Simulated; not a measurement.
# Sb: response to strain

Aim: deform Sb (zz strain of +3 %) and compute stress, forces and field gradients with LAPW, PAW and all-electron datasets made for the crystal.

Program: an electronic-structure code. Level of theory: DFT PBEsol, scalar-relativistic. These are calculated values, not measurements.

### 1 The starting structure

The structure is cubic, space group Pm-3m (No. 221). Conventional cell: a = 3.160 Å, b = 3.160 Å, c = 3.160 Å, α = 90.00°, β = 90.00°, γ = 90.00°. Sb (site symmetry m-3m) has 6 Sb at 3.16 Å as nearest neighbours.

Structure file:

```xyz
1
Lattice="3.1600 0.0000 0.0000 0.0000 3.1600 0.0000 0.0000 0.0000 3.1600" Properties=species:S:1:pos:R:3 pbc="T T T"
Sb    0.0000    0.0000    0.0000
```

### 2 After the deformation

Space group Pm-3m before, P4/mmm after.

### 3 LAPW, all electrons

Input file input.yaml:

```yaml
crystal:
  lattice:
    - [3.16, 0.0, 0.0]
    - [0.0, 3.16, 0.0]
    - [0.0, 0.0, 3.2548]
  atoms:
    - { symbol: Sb, position: [0.0, 0.0, 0.0] }
kpoints:
  mp_grid: { grid: [13, 13, 13] }
  band_path:
    path:
      - [0.0, 0.0, 0.0]
      - [0.0, 0.5, 0.0]
      - [0.5, 0.5, 0.0]
      - [0.0, 0.0, 0.0]
      - [0.0, 0.0, 0.5]
      - [0.0, 0.5, 0.5]
      - [0.5, 0.5, 0.5]
      - [0.0, 0.0, 0.5]
      - [0.0, 0.5, 0.0]
    npoints: 5
scf:
  occupations: { method: fermi_dirac, width: 0.05 }
hamiltonian:
  xc: pbesol
  pseudopotentials: { kind: all_electron, lapw: { basis_error: 0.001 } }
output:
  forces: true
  stress: true
  eigenvalues: true
```

The run is started by

```console
> dft run input.yaml --threads 1 --pin off --max-ram 3072MiB --backend cpu --events-out ev --progress --plain --runs-dir out
```

What it wrote, cut to the lines that bear on the results:

```text
LAPW: plane waves up to 6.955 Å⁻¹, error target 1.0e-3 eV per atom; small_component_spin mean_spin; Sb in spheres of 1.580 Å, 23 of its electrons in bands, Dirac shells []
[...]
Pseudopotentials: kind: all_electron
Pseudopotential: Sb, LAPW, valence charge 23, Koelling and Harmon's equation, gaussian nucleus
Functional definition: PBEsol
[...]
Crystal: 1 atoms, lattice volume = 32.501 Å³
Basis set: ecut = 184.29073721544847 eV, 179 PW (Γ), exchange–correlation at level 2
Bands: 16, of which v1, the nominal top of the filled ones, is band 12 counted from 1 (11 counted from 0)
Symmetry: 16 space group operations
Space group: P4/mmm (ITA 123), of the structure as read, at distance tolerance 3.2e-5 Å
k-points: 196 of 2197
[...]
SCF iter   1: F=—  HF=-176291.716775 eV  |F-HF|=—  |Δ(HF+E_count)|=         —  Δρ=7.93e-3  dr2=1.30e-2  ethr=5.64e-5  ⟨swp⟩=3.2  Hψ=21961  notcnv=0
[...]
SCF iter   6: F=-176291.712650 eV  HF=-176291.712650 eV  |F-HF|=6.98e-10  |Δ(HF+E_count)|=   3.68e-7  Δρ=9.78e-7  dr2=2.79e-10  ethr=7.61e-10  ⟨swp⟩=3.0  Hψ=9229  notcnv=0
[...]
NSCF: frozen V_eff on 41 k-points
SCF converged after 6 iterations
Free energy (F): -176291.712650 eV
[...]
E sigma→0 (E₀):  -176291.710864 eV
Entropy (-TS):   -0.003571 eV (-3.571 meV/atom)
Fermi energy:    11.044339 eV
[...]
--- Forces (eV/Å), atoms counted from 1 ---
  atom   1  Sb    -0.00000000     0.00000000     0.00000000
[...]
--- Stress (GPa, compression-positive) ---
       -4.759914       0.000000       0.000000
        0.000000      -4.759914       0.000000
        0.000000       0.000000      -8.111770
  P = ⅓ Tr σ = -5.8772 GPa (-58.772 kbar)
--- Band table (eV; the first three rows and the last of 196) ---
  k-point 0: bands = ["-132.9902", "-86.0126", "-86.0117", "-86.0117", "-18.0107", "-17.9895", "-17.8692", "-17.8692", "-17.8655", "-0.7739", "13.5524", "14.2996", "14.2996", "17.6870", "18.2331", "18.8059"]
[...]
```

Run time: 15 s. Hardware: 1 thread of Arm Neoverse V2, shared host; peak memory 0.33 GiB.

Read from it: pressure -5.88 GPa; no gap.

### 4 Frozen-core PAW

Input file input.yaml:

```yaml
crystal:
  lattice:
    - [3.16, 0.0, 0.0]
    - [0.0, 3.16, 0.0]
    - [0.0, 0.0, 3.2548]
  atoms:
    - { symbol: Sb, position: [0.0, 0.0, 0.0] }
kpoints:
  mp_grid: { grid: [13, 13, 13] }
scf:
  occupations: { method: fermi_dirac, width: 0.05 }
hamiltonian:
  xc: pbesol
  pseudopotentials: { kind: paw }
output:
  forces: true
  stress: true
  eigenvalues: true
  efg: { contact_densities: true }
  write_density: true
  write_potential: true
  elf: true
  volumetric_format: npy
```

The run is started by

```console
> dft run input.yaml --threads 1 --pin off --max-ram 3072MiB --backend cpu --events-out ev --progress --plain --runs-dir out
```

What it wrote, cut to the lines that bear on the results:

```text
Sb: output.efg is read without spin–orbit coupling, which moves field gradients at and beside such atoms by some per cent and up to a factor of two; PAW files take it under magnetization.noncollinear and magnetization.spin_orbit
[...]
Pseudopotentials: kind: paw
Pseudopotential: Sb, paw, valence charge 15, recommended cutoff 420 eV (normal)
Functional definition: PBEsol
[...]
Crystal: 1 atoms, lattice volume = 32.501 Å³
Basis set: ecut = 420 eV, 627 PW (Γ), exchange–correlation on 48×48×48 points (8 copies of the dense FFT grid, shifted against one another)
Bands: 12, of which v1, the nominal top of the filled ones, is band 8 counted from 1 (7 counted from 0)
Symmetry: 16 space group operations
Space group: P4/mmm (ITA 123), of the structure as read, at distance tolerance 3.2e-5 Å
k-points: 196 of 2197
[...]
SCF converged after 6 iterations
Free energy (F): -6407.984950 eV
[...]
E sigma→0 (E₀):  -6407.983167 eV
Entropy (-TS):   -0.003566 eV (-3.566 meV/atom)
Fermi energy:    8.592775 eV
[...]
--- Forces (eV/Å), atoms counted from 1 ---
  atom   1  Sb     0.00000000     0.00000000    -0.00000000
[...]
--- Stress (GPa, compression-positive) ---
       -4.771851       0.000000       0.000000
        0.000000      -4.771851       0.000000
        0.000000       0.000000      -8.121493
  P = ⅓ Tr σ = -5.8884 GPa (-58.884 kbar)
--- PAW observables at the nuclei: V_zz in 10²¹ V/m², potentials from the cell's mean, atoms counted from 1 ---
  atom   1  Sb V_zz =    +1.035845   η = 0.0000   by run symmetry: allowed
            electrostatic potential = -8408.216186 V   contact ρ = 1348200.035088 e/Å³
--- Band table (eV; the first three rows and the last of 196) ---
  k-point 0: bands = ["-20.4640", "-20.4427", "-20.3226", "-20.3226", "-20.3189", "-3.2257", "11.1025", "11.8499", "11.8499", "15.2307", "15.7762", "16.3448"]
[...]
```

Wall time 5.8 s (1 thread of Arm Neoverse V2, shared host); peak memory 0.38 GiB.

This run gives: pressure -5.89 GPa; no gap; Vzz Sb 1.04 (η = 0.00) (10²¹ V/m²).

Density in a lattice plane of the grid's cell (edges 3.16 and 3.25 Å, at 0.000 of the third edge), which holds Sb.

Values in e/Å³, 12 rows by 12 columns:
```
14.86  9.93  3.62  0.95  0.44  0.26  0.21  0.26  0.44  0.95  3.62  9.93
 4.68  3.31  1.49  0.60  0.33  0.21  0.17  0.21  0.33  0.60  1.49  3.31
 1.14  0.93  0.60  0.35  0.21  0.14  0.12  0.14  0.21  0.35  0.60  0.93
 0.45  0.40  0.31  0.21  0.14  0.10  0.08  0.10  0.14  0.21  0.31  0.40
 0.25  0.23  0.18  0.13  0.09  0.07  0.06  0.07  0.09  0.13  0.18  0.23
 0.21  0.19  0.16  0.11  0.08  0.06  0.05  0.06  0.08  0.11  0.16  0.19
 0.25  0.23  0.18  0.13  0.09  0.07  0.06  0.07  0.09  0.13  0.18  0.23
 0.45  0.40  0.31  0.21  0.14  0.10  0.08  0.10  0.14  0.21  0.31  0.40
 1.14  0.93  0.60  0.35  0.21  0.14  0.12  0.14  0.21  0.35  0.60  0.93
 4.68  3.31  1.49  0.60  0.33  0.21  0.17  0.21  0.33  0.60  1.49  3.31
14.86  9.93  3.62  0.95  0.44  0.26  0.21  0.26  0.44  0.95  3.62  9.93
23.06 15.26  5.29  1.17  0.50  0.29  0.23  0.29  0.50  1.17  5.29 15.26
```
Columns run along the first of these edges and rows up along the second, over one cell in 12 and 12 even steps from the bottom left corner. Atoms in the plane (fractional): Sb at (0.00, 0.00).

ELF in the same plane.

Ten even steps from '0' (0.00) to '9' (0.54):
```
000023667899999876632000
000134677999999977643100
112345678998889987654321
334566778887778887766543
566677788876667888777666
777778888755455788887777
888888876543334567888888
999998765432223456789999
999987654322122345678999
999887643221112234678899
999987654322122345678999
999998765432223456789999
888888876543334567888888
777778888755455788887777
566677788876667888777666
334566778887778887766543
112345678998889987654321
000134677999999977643100
000023667899999876632000
000013567899999876531000
```
Columns run along the first of these edges and rows up along the second, over one cell in 24 and 20 even steps from the bottom left corner. Atoms in the plane (fractional): Sb at (0.00, 0.00).

Both are smooth fields of the valence electrons: close to the nuclei they are not physical.

Maxima of ELF outside the ion cores: 0.55 on the Sb–Sb line, 1.4 Å from Sb.

### 5 Datasets made for this crystal

Edit input.yaml of step 4 so:

```diff
@@ -13,3 +13,3 @@
   xc: pbesol
-  pseudopotentials: { kind: paw }
+  pseudopotentials: { kind: all_electron, datasets: crystal }
 output:
@@ -19,5 +19 @@
   efg: { contact_densities: true }
-  write_density: true
-  write_potential: true
-  elf: true
-  volumetric_format: npy
```

The run is started by

```console
> dft run input.yaml --threads 1 --pin off --max-ram 3072MiB --backend cpu --events-out ev --progress --plain --runs-dir out
```

What it wrote, cut to the lines that bear on the results:

```text
[...]
Sb: output.efg is read without spin–orbit coupling, which moves field gradients at and beside such atoms by some per cent and up to a factor of two; PAW files take it under magnetization.noncollinear and magnetization.spin_orbit
[...]
Pseudopotentials: kind: all_electron
Pseudopotential: Sb, paw, valence charge 15, recommended cutoff 140 eV (normal), Koelling and Harmon's equation, gaussian nucleus
Functional definition: PBEsol
[...]
Crystal: 1 atoms, lattice volume = 32.501 Å³
Basis set: ecut = 140 eV, 123 PW (Γ), exchange–correlation on 30×30×30 points (8 copies of the dense FFT grid, shifted against one another)
Bands: 7, of which v1, the nominal top of the filled ones, is band 3 counted from 1 (2 counted from 0)
Symmetry: 16 space group operations
Space group: P4/mmm (ITA 123), of the structure as read, at distance tolerance 3.2e-5 Å
k-points: 196 of 2197
[...]
Fermi energy:    11.044393 eV
[...]
  The terms above E_closure are by the made datasets' own strengths, without shells solved beside the bands.
--- Forces (eV/Å), atoms counted from 1 ---
  atom   1  Sb    -0.00000000     0.00000000     0.00000000
[...]
--- Stress (GPa, compression-positive) ---
       -4.761791       0.000000       0.000000
        0.000000      -4.761791       0.000000
        0.000000       0.000000      -8.113974
  P = ⅓ Tr σ = -5.8792 GPa (-58.792 kbar)
  It holds what live shells' own plane waves past their cutoff add
--- PAW observables at the nuclei: V_zz in 10²¹ V/m², potentials from the cell's mean, atoms counted from 1 ---
  atom   1  Sb V_zz =    +1.084193   η = 0.0000   by run symmetry: allowed
            electrostatic potential = -8406.279185 V   contact ρ = 1348072.073684 e/Å³
--- Band table (eV; the first three rows and the last of 196) ---
  k-point 0: bands = ["-0.7739", "13.5525", "14.2997", "14.2997", "17.6869"]
[...]
```

Wall time 5.1 s (1 thread of Arm Neoverse V2, shared host); peak memory 0.35 GiB.

Read from it: pressure -5.88 GPa; no gap; Vzz Sb 1.08 (η = 0.00) (10²¹ V/m²).

### 6 Side by side

Stress (GPa, compression positive):

| method | xx | yy | zz | yz | xz | xy |
| --- | --- | --- | --- | --- | --- | --- |
| LAPW | -4.76 | -4.76 | -8.11 | 0.00 | 0.00 | 0.00 |
| PAW | -4.77 | -4.77 | -8.12 | 0.00 | 0.00 | 0.00 |
| crystal datasets | -4.76 | -4.76 | -8.11 | 0.00 | 0.00 | 0.00 |

| method | pressure (GPa) | Vzz Sb (10²¹ V/m²) | SCF cycles, all passes |
| --- | --- | --- | --- |
| LAPW | -5.88 | – | 6 |
| PAW | -5.89 | 1.04 | 6 |
| crystal datasets | -5.88 | 1.08 | 6 |

### 7 Results

```
                                 quantity                                              value
                                 pressure  LAPW -5.88, PAW -5.89, crystal datasets -5.88 GPa
largest shear or deviatoric stress (LAPW)                                           2.23 GPa
```

**Reading.** The largest part of the stress beyond the pressure is 2.23 GPa in size, in the zz component. No run of the undeformed cell stands beside it, so the pressure holds what the given cell had before the change. PAW: stress within 0.01 GPa of LAPW. Crystal datasets: stress within 0.01 GPa of LAPW. Spin-orbit coupling is left out, though the cell holds Sb; in elements this heavy it can shift bands and gaps by tenths of an eV.
